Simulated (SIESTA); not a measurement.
**InPt under changes of volume**

One of the cells (19.150 Å³/atom); the others are scaled copies at fixed shape and fractional positions:

```
CELL_PARAMETERS angstrom
1.59292 0.91967 4.35730
-1.59292 0.91967 4.35730
0.00000 -1.83935 4.35730
ATOMIC_POSITIONS crystal
Pt 0.00000 0.00000 0.00000
In 0.50000 0.50000 0.50000
```

The cell comes from a database or a generator and needn't be the stable form of this composition.

```yaml
Program: SIESTA 5.4.2
Functional: PBEsol
Potentials_or_basis: PseudoDojo 0.4 standard (PBEsol files)
Basis: DZP (energy shift 0.003 Ry; two zetas on semicore shells)
Grid_cutoff: 800 Ry
Energy_shift: 0.003 Ry
k_mesh: 10 × 10 × 10
Occupations: fermi-dirac, width 0.05 eV
Spin: no spin polarisation
```

```csv
volume (Å³/atom),energy over the lowest point (meV/atom),pressure (GPa)
17.648,?,?
18.023,0.00,-0.2
18.399,4.19,-3.2
19.150,31.51,-8.0
19.525,52.81,-10.0
19.901,78.40,-11.7
```

Task: What does the run at 17.648 Å³/atom give?

Result: Energy over the lowest point 3.33 meV/atom; pressure 3.2 GPa.

Worked out: A Birch-Murnaghan fit of order 3 (a polynomial in V^(-2/3)) to the other rows has its minimum at 18.00 Å³/atom, just outside them, with B0 = V·E''(V) = 158 GPa and B' = 6.1 at fixed shape and positions, which overstates the stiffness. It gives 3.47 meV/atom at 17.648 Å³/atom, against the run's 3.33, and -dE/dV = 3.3 GPa, against 3.2.

Energies are extrapolated to zero smearing.

Caveats: short orbitals over semicore shells can move pressures by several GPa; the basis of atomic orbitals isn't converged, which shifts pressures, moduli and gaps.

Timing: 6 timed runs behind this (PBEsol single point; inputs of 2 atoms) took 3.3 to 4 min of wall time each (median 3.5 min), on one thread of Intel Xeon 6975P-C (Granite Rapids). Launch command of the longest: `siesta InPt.fdf > InPt.out 2>&1`. The hosts were shared with other jobs.
